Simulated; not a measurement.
# C8H16: one molecule under many settings

How do the results and run time of C8H16 respond when the settings are drawn wide?

Computed with an electronic-structure code, Gaussian basis. Level: the settings change from run to run.

### Step 1. The relaxed structure

An earlier PBE0-D4 in a triple-zeta def2 set relaxation fixed the geometry.

24 atoms, charge 0, spin multiplicity 1.

Atoms are counted from 1 here; the program's logs count them from 0.

Bond lengths: C1–C2 1.524 Å, C1–H9 1.092 Å, C1–H10 1.093 Å, C1–H11 1.093 Å, C2–C3 1.531 Å, C2–C7 1.538 Å, C2–H12 1.097 Å, C3–C4 1.523 Å, C3–H13 1.096 Å, C3–H14 1.095 Å, C4–C5 1.522 Å, C4–H15 1.096 Å, C4–H16 1.094 Å, C5–C6 1.523 Å, C5–H17 1.096 Å, C5–H18 1.094 Å, C6–C7 1.531 Å, C6–H19 1.095 Å and more. Angles: C2–C1–H9 112.3°, C2–C1–H10 110.8°, C2–C1–H11 110.9°, H9–C1–H10 107.4°, H9–C1–H11 107.4°, H10–C1–H11 107.8°, C1–C2–C3 111.7°, C1–C2–C7 111.8°, C1–C2–H12 107.0°, C3–C2–C7 111.2°, C3–C2–H12 107.5°, C7–C2–H12 107.2°, C2–C3–C4 112.8°, C2–C3–H13 109.3°, C2–C3–H14 109.4°, C4–C3–H13 108.8°, C4–C3–H14 110.3°, H13–C3–H14 106.1° and more.

### Step 2. SVWN5/def2-TZVPP

This run has finite nuclei.

Contents of in.yaml:

```yaml
crystal:
  periodic: [false, false, false]
  atoms:
    - {symbol: C, position_ang: [1.027729, -1.336154, -1.453822]}
    - {symbol: C, position_ang: [0.987466, -0.600930, -0.120059]}
    - {symbol: C, position_ang: [0.008095, -1.255050, 0.858192]}
    - {symbol: C, position_ang: [-1.448443, -1.024919, 0.476239]}
    - {symbol: C, position_ang: [-1.747301, 0.460636, 0.331643]}
    - {symbol: C, position_ang: [-0.794245, 1.116252, -0.659421]}
    - {symbol: C, position_ang: [0.677651, 0.894916, -0.300875]}
    - {symbol: C, position_ang: [1.089665, 1.710015, 0.918531]}
    - {symbol: H, position_ang: [0.066244, -1.310041, -1.971422]}
    - {symbol: H, position_ang: [1.770584, -0.890941, -2.121013]}
    - {symbol: H, position_ang: [1.293733, -2.387042, -1.311586]}
    - {symbol: H, position_ang: [1.990966, -0.674661, 0.317821]}
    - {symbol: H, position_ang: [0.176445, -0.852791, 1.863396]}
    - {symbol: H, position_ang: [0.219708, -2.327526, 0.920982]}
    - {symbol: H, position_ang: [-1.671788, -1.533069, -0.468992]}
    - {symbol: H, position_ang: [-2.105299, -1.474920, 1.226685]}
    - {symbol: H, position_ang: [-1.659353, 0.944872, 1.311103]}
    - {symbol: H, position_ang: [-2.781677, 0.612016, 0.008712]}
    - {symbol: H, position_ang: [-0.994202, 2.190790, -0.725097]}
    - {symbol: H, position_ang: [-0.989530, 0.709300, -1.657840]}
    - {symbol: H, position_ang: [1.280927, 1.252328, -1.144973]}
    - {symbol: H, position_ang: [0.542382, 1.417739, 1.817477]}
    - {symbol: H, position_ang: [0.905165, 2.775273, 0.755625]}
    - {symbol: H, position_ang: [2.155080, 1.583894, 1.128717]}
basis:
  gaussian: {orbitals: def2-TZVPP, nuclear_model: gaussian}
hamiltonian: {xc: {name: SVWN5}}
output: {forces: true}
```

On the command line:

```sh
> dft run in.yaml --threads 4 --pin off --events-out ev --progress --plain --max-ram 66560MiB --backend cuda --devices 0, --max-vram 37GiB
```

The log of the run, shortened:

```text
Functional definition: SVWN5
  name "SVWN5"
  cite "Dirac, Proc. Camb. Phil. Soc. 26, 376 (1930) doi:10.1017/S0305004100016108"
  cite "Slater, Phys. Rev. 81, 385 (1951) doi:10.1103/PhysRev.81.385"
  cite "Vosko, Wilk & Nusair, Can. J. Phys. 58, 1200 (1980) doi:10.1139/p80-159"
[...]
2384 factors; their error is unknown
[...]
mean field -8480.37935249 eV, -311.6481929966 hartree, gradient 6.2e-5 eV, S^2 0.000000; 0 other end points of the search recorded, 0 dependent functions left out
[...]
reference -8480.37940508 eV, -311.6481949291 hartree; 32, 32 occupied and 440, 440 virtual orbitals, 2384 factors
Total energy: -8480.37940508 eV, -311.6481949291 hartree
Atom 0 at     1.027729    -1.336154    -1.453822 Å, force    -0.021557     0.278805     0.507499 eV/Å
Atom 1 at     0.987466    -0.600930    -0.120059 Å, force    -0.438096     0.018725    -0.215459 eV/Å
Atom 2 at     0.008095    -1.255050     0.858192 Å, force    -0.176578     0.323110    -0.489099 eV/Å
Atom 3 at    -1.448443    -1.024919     0.476239 Å, force     0.407514     0.441588     0.088391 eV/Å
Atom 4 at    -1.747301     0.460636     0.331643 Å, force     0.438259    -0.292207    -0.302241 eV/Å
Atom 5 at    -0.794245     1.116252    -0.659421 Å, force     0.184095    -0.321786     0.487195 eV/Å
Atom 6 at     0.677651     0.894916    -0.300875 Å, force    -0.256501    -0.141366     0.391030 eV/Å
Atom 7 at     1.089665     1.710015     0.918531 Å, force    -0.162202    -0.311275    -0.460950 eV/Å
Atom 8 at     0.066244    -1.310041    -1.971422 Å, force    -0.312784     0.032654    -0.121204 eV/Å
Atom 9 at     1.770584    -0.890941    -2.121013 Å, force     0.185530     0.131116    -0.167505 eV/Å
Atom 10 at     1.293733    -2.387042    -1.311586 Å, force     0.058430    -0.270356     0.048304 eV/Å
Atom 11 at     1.990966    -0.674661     0.317821 Å, force     0.271457     0.007901     0.132275 eV/Å
Atom 12 at     0.176445    -0.852791     1.863396 Å, force     0.044886     0.150728     0.281650 eV/Å
Atom 13 at     0.219708    -2.327526     0.920982 Å, force     0.070425    -0.281429     0.002454 eV/Å
Atom 14 at    -1.671788    -1.533069    -0.468992 Å, force    -0.037702    -0.131392    -0.291204 eV/Å
Atom 15 at    -2.105299    -1.474920     1.226685 Å, force    -0.164738    -0.118441     0.183299 eV/Å
Atom 16 at    -1.659353     0.944872     1.311103 Å, force     0.060937     0.135495     0.285337 eV/Å
Atom 17 at    -2.781677     0.612016     0.008712 Å, force    -0.258906     0.043621    -0.076173 eV/Å
Atom 18 at    -0.994202     2.190790    -0.725097 Å, force    -0.033687     0.287914    -0.011741 eV/Å
Atom 19 at    -0.989530     0.709300    -1.657840 Å, force    -0.044341    -0.150636    -0.281805 eV/Å
Atom 20 at     1.280927     1.252328    -1.144973 Å, force     0.165826     0.069306    -0.242811 eV/Å
Atom 21 at     0.542382     1.417739     1.817477 Å, force    -0.192009    -0.121747     0.248770 eV/Å
Atom 22 at     0.905165     2.775273     0.755625 Å, force    -0.061175     0.269883    -0.047616 eV/Å
Atom 23 at     2.155080     1.583894     1.128717 Å, force     0.272919    -0.050210     0.051600 eV/Å
Dipole moment:     0.005508     0.000977    -0.001395 e Å
```

It took 4.6 s on 1 × H100 (card shared with other runs) with 4 threads of AMD EPYC 7R13, shared host.

Largest force 0.612 eV/Å, dipole 0.03 D.

### Step 3. PBE0-DH/def2-SVPD

Edit in.yaml of step 2 so:

```diff
@@ -28,4 +28,3 @@
 basis:
-  gaussian: {orbitals: def2-TZVPP, nuclear_model: gaussian}
-hamiltonian: {xc: {name: SVWN5}}
-output: {forces: true}
+  gaussian: {orbitals: def2-SVPD}
+hamiltonian: {xc: {name: PBE0-DH}}
```

The command is unchanged.

The log of the run, shortened:

```text
Functional definition: PBE0-DH
  name "PBE0-DH"
  cite "Brémond & Adamo, J. Chem. Phys. 135, 024106 (2011) doi:10.1063/1.3604569"
  cite "Perdew, Burke & Ernzerhof, Phys. Rev. Lett. 77, 3865 (1996) doi:10.1103/PhysRevLett.77.3865"
[...]
2880 factors; integrals over basis functions are off by at most 1.0e-3 eV
[...]
mean field -8536.91385659 eV, -313.7257977015 hartree, gradient 2.7e-6 eV, S^2 0.000000; 0 other end points of the search recorded, 0 dependent functions left out
8 core orbitals not correlated: weight in the atoms' cores, before any rotation towards them, 1.000 or more for the frozen orbitals, at most 0.000 for the correlated occupied ones
reference -8536.91388568 eV, -313.7257987707 hartree; 24, 24 occupied and 256, 256 virtual orbitals, 2880 factors
second order -40.29502873 eV of doubles, -0.00000000 eV of singles
Total energy: -8541.95076427 eV, -313.9109006448 hartree
```

Run time: 2.6 s. Hardware: 1 × H100 (card shared with other runs) with 4 threads of AMD EPYC 7R13, shared host; peak host memory 1.7 GiB.

### Step 4. wB97X/def2-SVP

Options: charge +1, multiplicity 2, atoms shaken by 0.03 Å, a point charge of 2.00 e beside it.

Contents of in.yaml:

```yaml
crystal:
  periodic: [false, false, false]
  atoms:
    - {symbol: C, position_ang: [0.983527, -1.335054, -1.465787]}
    - {symbol: C, position_ang: [1.019696, -0.594251, -0.130000]}
    - {symbol: C, position_ang: [-0.006017, -1.228691, 0.851183]}
    - {symbol: C, position_ang: [-1.428673, -1.020849, 0.527514]}
    - {symbol: C, position_ang: [-1.765446, 0.454247, 0.327328]}
    - {symbol: C, position_ang: [-0.802694, 1.101050, -0.655834]}
    - {symbol: C, position_ang: [0.687492, 0.878873, -0.321552]}
    - {symbol: C, position_ang: [1.060266, 1.728472, 0.894502]}
    - {symbol: H, position_ang: [0.021143, -1.278515, -1.912467]}
    - {symbol: H, position_ang: [1.737356, -0.857677, -2.179651]}
    - {symbol: H, position_ang: [1.281963, -2.373734, -1.335791]}
    - {symbol: H, position_ang: [1.977254, -0.706563, 0.338316]}
    - {symbol: H, position_ang: [0.164530, -0.883356, 1.852822]}
    - {symbol: H, position_ang: [0.260309, -2.346933, 0.962082]}
    - {symbol: H, position_ang: [-1.653627, -1.500548, -0.451532]}
    - {symbol: H, position_ang: [-2.124786, -1.460522, 1.185021]}
    - {symbol: H, position_ang: [-1.684041, 0.969497, 1.334726]}
    - {symbol: H, position_ang: [-2.810265, 0.613085, 0.030225]}
    - {symbol: H, position_ang: [-0.994298, 2.225638, -0.776960]}
    - {symbol: H, position_ang: [-0.944493, 0.741617, -1.660510]}
    - {symbol: H, position_ang: [1.225312, 1.255864, -1.133944]}
    - {symbol: H, position_ang: [0.542223, 1.396735, 1.816369]}
    - {symbol: H, position_ang: [0.891238, 2.805638, 0.769026]}
    - {symbol: H, position_ang: [2.150490, 1.677586, 1.123022]}
basis:
  gaussian: {orbitals: def2-SVP, point_charges: [{charge: 2.00, position_ang: [6.187, -0.076, 0.172]}]}
total_charge: 1
magnetization: {spin_polarized: true, initial_magnetization: 1}
hamiltonian: {xc: {name: wB97X}}
```

On the command line:

```sh
> dft run in.yaml --threads 4 --pin off --events-out ev --progress --plain --max-ram 66560MiB --backend cpu
```

The log of the run, shortened:

```text
Functional definition: wB97X
  name "wB97X"
  cite "Chai & Head-Gordon, J. Chem. Phys. 128, 084106 (2008) doi:10.1063/1.2834918"
  cite "Becke, J. Chem. Phys. 107, 8554 (1997) doi:10.1063/1.475007"
[...]
  # The coefficients of nought are those of the uniform gas.
[...]
      + exact_x_lr(omega)
[...]
      + integral(e_c_pw_opposite_spin*poly(b97_u_opposite, 1, cos1, cos2, cos3, cos4))
2192 factors; their error is unknown
559 factors; integrals over basis functions are off by at most 6.0e-6 eV
[...]
mean field -8534.98005950 eV, -313.6547319694 hartree, gradient 1.3e-5 eV, S^2 0.753605; 6 other end points of the search recorded, 0 dependent functions left out
reference -8534.98002422 eV, -313.6547306728 hartree; 32, 31 occupied and 160, 161 virtual orbitals, 2192 factors
Total energy: -8534.98002422 eV, -313.6547306728 hartree
```

It took 53 s on 4 threads of AMD EPYC 7R13, shared host; peak memory 1.8 GiB.

⟨S²⟩ 0.754.

### Step 5. r2SCANh/6-31G*

Options: unrestricted orbitals, a grid of angular degree 23, D3(BJ) with three-body dispersion, the search for lower states set to light.

Contents of in.yaml:

```yaml
crystal:
  periodic: [false, false, false]
  atoms:
    - {symbol: C, position_ang: [1.027729, -1.336154, -1.453822]}
    - {symbol: C, position_ang: [0.987466, -0.600930, -0.120059]}
    - {symbol: C, position_ang: [0.008095, -1.255050, 0.858192]}
    - {symbol: C, position_ang: [-1.448443, -1.024919, 0.476239]}
    - {symbol: C, position_ang: [-1.747301, 0.460636, 0.331643]}
    - {symbol: C, position_ang: [-0.794245, 1.116252, -0.659421]}
    - {symbol: C, position_ang: [0.677651, 0.894916, -0.300875]}
    - {symbol: C, position_ang: [1.089665, 1.710015, 0.918531]}
    - {symbol: H, position_ang: [0.066244, -1.310041, -1.971422]}
    - {symbol: H, position_ang: [1.770584, -0.890941, -2.121013]}
    - {symbol: H, position_ang: [1.293733, -2.387042, -1.311586]}
    - {symbol: H, position_ang: [1.990966, -0.674661, 0.317821]}
    - {symbol: H, position_ang: [0.176445, -0.852791, 1.863396]}
    - {symbol: H, position_ang: [0.219708, -2.327526, 0.920982]}
    - {symbol: H, position_ang: [-1.671788, -1.533069, -0.468992]}
    - {symbol: H, position_ang: [-2.105299, -1.474920, 1.226685]}
    - {symbol: H, position_ang: [-1.659353, 0.944872, 1.311103]}
    - {symbol: H, position_ang: [-2.781677, 0.612016, 0.008712]}
    - {symbol: H, position_ang: [-0.994202, 2.190790, -0.725097]}
    - {symbol: H, position_ang: [-0.989530, 0.709300, -1.657840]}
    - {symbol: H, position_ang: [1.280927, 1.252328, -1.144973]}
    - {symbol: H, position_ang: [0.542382, 1.417739, 1.817477]}
    - {symbol: H, position_ang: [0.905165, 2.775273, 0.755625]}
    - {symbol: H, position_ang: [2.155080, 1.583894, 1.128717]}
basis:
  gaussian: {orbitals: "6-31G*", final_grid: {core_spheres: 8, valence_spheres: 7, degree: 23}}
magnetization: {spin_polarized: true, initial_magnetization: 0}
hamiltonian: {xc: {name: r2SCANh}, dispersion: d3bjatm}
scf: {lower_state_search: light}
output: {forces: true}
```

Launched as before.

The log of the run, shortened:

```text
Functional definition: r2SCANh
  name "r2SCANh"
  cite "Bursch, Neugebauer, Ehlert & Grimme, J. Chem. Phys. 156, 134105 (2022) doi:10.1063/5.0086040"
  cite "Furness, Kaplan, Ning, Perdew & Sun, J. Phys. Chem. Lett. 11, 8208 (2020) doi:10.1021/acs.jpclett.0c02405"
  cite "Furness, Kaplan, Ning, Perdew & Sun, J. Phys. Chem. Lett. 11, 9248 (2020) doi:10.1021/acs.jpclett.0c03077"
  parent r2scan
[...]
1669 factors; integrals over basis functions are off by at most 6.4e-4 eV
[...]
mean field -8552.07574218 eV, -314.2829867201 hartree, gradient 1.3e-5 eV, S^2 0.000000; 0 other end points of the search recorded, 0 dependent functions left out
[...]
reference -8552.07574762 eV, -314.2829869200 hartree; 32, 32 occupied and 120, 120 virtual orbitals, 1669 factors
Total energy: -8552.27785999 eV, -314.2904144126 hartree
[...]
Atom 14 at    -1.671788    -1.533069    -0.468992 Å, force    -0.013892    -0.044671    -0.079016 eV/Å
Atom 15 at    -2.105299    -1.474920     1.226685 Å, force    -0.053052    -0.035201     0.064679 eV/Å
Atom 16 at    -1.659353     0.944872     1.311103 Å, force     0.010610     0.044145     0.079813 eV/Å
Atom 17 at    -2.781677     0.612016     0.008712 Å, force    -0.085012     0.010802    -0.029740 eV/Å
Atom 18 at    -0.994202     2.190790    -0.725097 Å, force    -0.021175     0.090524    -0.005093 eV/Å
Atom 19 at    -0.989530     0.709300    -1.657840 Å, force    -0.011775    -0.048942    -0.071412 eV/Å
Atom 20 at     1.280927     1.252328    -1.144973 Å, force     0.055601     0.048281    -0.067471 eV/Å
Atom 21 at     0.542382     1.417739     1.817477 Å, force    -0.030545    -0.008261     0.080874 eV/Å
Atom 22 at     0.905165     2.775273     0.755625 Å, force    -0.015911     0.077207    -0.007710 eV/Å
Atom 23 at     2.155080     1.583894     1.128717 Å, force     0.076348    -0.008990     0.020860 eV/Å
Dipole moment:     0.002983     0.000531    -0.000758 e Å
```

Wall time 4.6 s (4 threads of AMD EPYC 7R13, shared host).

Largest force 0.135 eV/Å, dipole 0.02 D, ⟨S²⟩ 0.000.

### Step 6. r2SCAN50/STO-3G

Options: coordinates scaled by 0.92.

Contents of in.yaml:

```yaml
crystal:
  periodic: [false, false, false]
  atoms:
    - {symbol: C, position_ang: [0.945511, -1.229261, -1.337516]}
    - {symbol: C, position_ang: [0.908469, -0.552856, -0.110455]}
    - {symbol: C, position_ang: [0.007448, -1.154646, 0.789536]}
    - {symbol: C, position_ang: [-1.332568, -0.942925, 0.438140]}
    - {symbol: C, position_ang: [-1.607517, 0.423786, 0.305111]}
    - {symbol: C, position_ang: [-0.730705, 1.026952, -0.606667]}
    - {symbol: C, position_ang: [0.623439, 0.823323, -0.276805]}
    - {symbol: C, position_ang: [1.002492, 1.573213, 0.845049]}
    - {symbol: H, position_ang: [0.060945, -1.205238, -1.813709]}
    - {symbol: H, position_ang: [1.628937, -0.819666, -1.951332]}
    - {symbol: H, position_ang: [1.190234, -2.196078, -1.206659]}
    - {symbol: H, position_ang: [1.831688, -0.620688, 0.292396]}
    - {symbol: H, position_ang: [0.162329, -0.784568, 1.714324]}
    - {symbol: H, position_ang: [0.202132, -2.141324, 0.847303]}
    - {symbol: H, position_ang: [-1.538045, -1.410424, -0.431473]}
    - {symbol: H, position_ang: [-1.936875, -1.356926, 1.128550]}
    - {symbol: H, position_ang: [-1.526605, 0.869283, 1.206215]}
    - {symbol: H, position_ang: [-2.559142, 0.563054, 0.008015]}
    - {symbol: H, position_ang: [-0.914666, 2.015527, -0.667089]}
    - {symbol: H, position_ang: [-0.910368, 0.652556, -1.525213]}
    - {symbol: H, position_ang: [1.178453, 1.152142, -1.053375]}
    - {symbol: H, position_ang: [0.498991, 1.304320, 1.672079]}
    - {symbol: H, position_ang: [0.832752, 2.553251, 0.695175]}
    - {symbol: H, position_ang: [1.982673, 1.457182, 1.038419]}
basis:
  gaussian: {orbitals: STO-3G}
hamiltonian: {xc: {name: r2SCAN50}}
output: {forces: true}
```

Launched as before.

The log of the run, shortened:

```text
Functional definition: r2SCAN50
  name "r2SCAN50"
  cite "Bursch, Neugebauer, Ehlert & Grimme, J. Chem. Phys. 156, 134105 (2022) doi:10.1063/5.0086040"
  cite "Furness, Kaplan, Ning, Perdew & Sun, J. Phys. Chem. Lett. 11, 8208 (2020) doi:10.1021/acs.jpclett.0c02405"
  cite "Furness, Kaplan, Ning, Perdew & Sun, J. Phys. Chem. Lett. 11, 9248 (2020) doi:10.1021/acs.jpclett.0c03077"
  parent r2scan
[...]
814 factors; integrals over basis functions are off by at most 4.6e-5 eV
[...]
mean field -8446.55230793 eV, -310.4050720376 hartree, gradient 1.2e-5 eV, S^2 0.000000; 0 other end points of the search recorded, 0 dependent functions left out
[...]
reference -8446.55231229 eV, -310.4050721979 hartree; 32, 32 occupied and 24, 24 virtual orbitals, 814 factors
Total energy: -8446.55231229 eV, -310.4050721979 hartree
[...]
Atom 14 at    -1.538045    -1.410424    -0.431473 Å, force    -0.904760    -2.031937    -3.671131 eV/Å
Atom 15 at    -1.936875    -1.356926     1.128550 Å, force    -2.681918    -1.839614     3.003094 eV/Å
Atom 16 at    -1.526605     0.869283     1.206215 Å, force     0.291985     1.923714     3.826064 eV/Å
Atom 17 at    -2.559142     0.563054     0.008015 Å, force    -4.195874     0.625183    -1.264467 eV/Å
Atom 18 at    -0.914666     2.015527    -0.667089 Å, force    -0.825636     4.267774    -0.305482 eV/Å
Atom 19 at    -0.910368     0.652556    -1.525213 Å, force    -0.775817    -1.545131    -3.934589 eV/Å
Atom 20 at     1.178453     1.152142    -1.053375 Å, force     2.384324     1.436420    -3.320496 eV/Å
Atom 21 at     0.498991     1.304320     1.672079 Å, force    -2.138346    -1.124854     3.569370 eV/Å
Atom 22 at     0.832752     2.553251     0.695175 Å, force    -0.702951     4.256747    -0.589954 eV/Å
Atom 23 at     1.982673     1.457182     1.038419 Å, force     4.237078    -0.449893     0.887421 eV/Å
Dipole moment:     0.009642     0.001710    -0.002440 e Å
```

It took 2.4 s on 4 threads of AMD EPYC 7R13, shared host.

Largest force 4.427 eV/Å, dipole 0.05 D.

### Step 7. SPW92/aug-pcseg-2

Set apart from the defaults: multiplicity 3, density fitting with cc-pVTZ-jkfit.

Contents of in.yaml:

```yaml
crystal:
  periodic: [false, false, false]
  atoms:
    - {symbol: C, position_ang: [1.027729, -1.336154, -1.453822]}
    - {symbol: C, position_ang: [0.987466, -0.600930, -0.120059]}
    - {symbol: C, position_ang: [0.008095, -1.255050, 0.858192]}
    - {symbol: C, position_ang: [-1.448443, -1.024919, 0.476239]}
    - {symbol: C, position_ang: [-1.747301, 0.460636, 0.331643]}
    - {symbol: C, position_ang: [-0.794245, 1.116252, -0.659421]}
    - {symbol: C, position_ang: [0.677651, 0.894916, -0.300875]}
    - {symbol: C, position_ang: [1.089665, 1.710015, 0.918531]}
    - {symbol: H, position_ang: [0.066244, -1.310041, -1.971422]}
    - {symbol: H, position_ang: [1.770584, -0.890941, -2.121013]}
    - {symbol: H, position_ang: [1.293733, -2.387042, -1.311586]}
    - {symbol: H, position_ang: [1.990966, -0.674661, 0.317821]}
    - {symbol: H, position_ang: [0.176445, -0.852791, 1.863396]}
    - {symbol: H, position_ang: [0.219708, -2.327526, 0.920982]}
    - {symbol: H, position_ang: [-1.671788, -1.533069, -0.468992]}
    - {symbol: H, position_ang: [-2.105299, -1.474920, 1.226685]}
    - {symbol: H, position_ang: [-1.659353, 0.944872, 1.311103]}
    - {symbol: H, position_ang: [-2.781677, 0.612016, 0.008712]}
    - {symbol: H, position_ang: [-0.994202, 2.190790, -0.725097]}
    - {symbol: H, position_ang: [-0.989530, 0.709300, -1.657840]}
    - {symbol: H, position_ang: [1.280927, 1.252328, -1.144973]}
    - {symbol: H, position_ang: [0.542382, 1.417739, 1.817477]}
    - {symbol: H, position_ang: [0.905165, 2.775273, 0.755625]}
    - {symbol: H, position_ang: [2.155080, 1.583894, 1.128717]}
basis:
  gaussian: {orbitals: aug-pcseg-2, fitting: {mean_field: cc-pVTZ-jkfit}}
magnetization: {spin_polarized: true, initial_magnetization: 2}
hamiltonian: {xc: {name: SPW92}}
```

On the command line:

```sh
> dft run in.yaml --threads 4 --pin off --events-out ev --progress --plain --max-ram 66560MiB --backend cuda --devices 0, --max-vram 37GiB
```

The log of the run, shortened:

```text
Functional definition: SPW92
  name "SPW92"
  cite "Dirac, Proc. Camb. Phil. Soc. 26, 376 (1930) doi:10.1017/S0305004100016108"
  cite "Slater, Phys. Rev. 81, 385 (1951) doi:10.1103/PhysRev.81.385"
  cite "Perdew & Wang, Phys. Rev. B 45, 13244 (1992) doi:10.1103/PhysRevB.45.13244"
[...]
1112 factors; integrals over basis functions are off by at most 7.8e-1 eV
[...]
mean field -8473.62108182 eV, -311.3998311302 hartree, gradient 9.7e-6 eV, S^2 2.000371; 10 other end points of the search recorded, 3 dependent functions left out
reference -8473.62112834 eV, -311.3998328397 hartree; 33, 31 occupied and 700, 702 virtual orbitals, 1112 factors
Total energy: -8473.62112834 eV, -311.3998328397 hartree
```

Wall time 20 s (1 × H100 (card shared with other runs) with 4 threads of AMD EPYC 7R13, shared host); peak host memory 2 GiB.

⟨S²⟩ 2.000.

(Continued in part 2 of 2.)
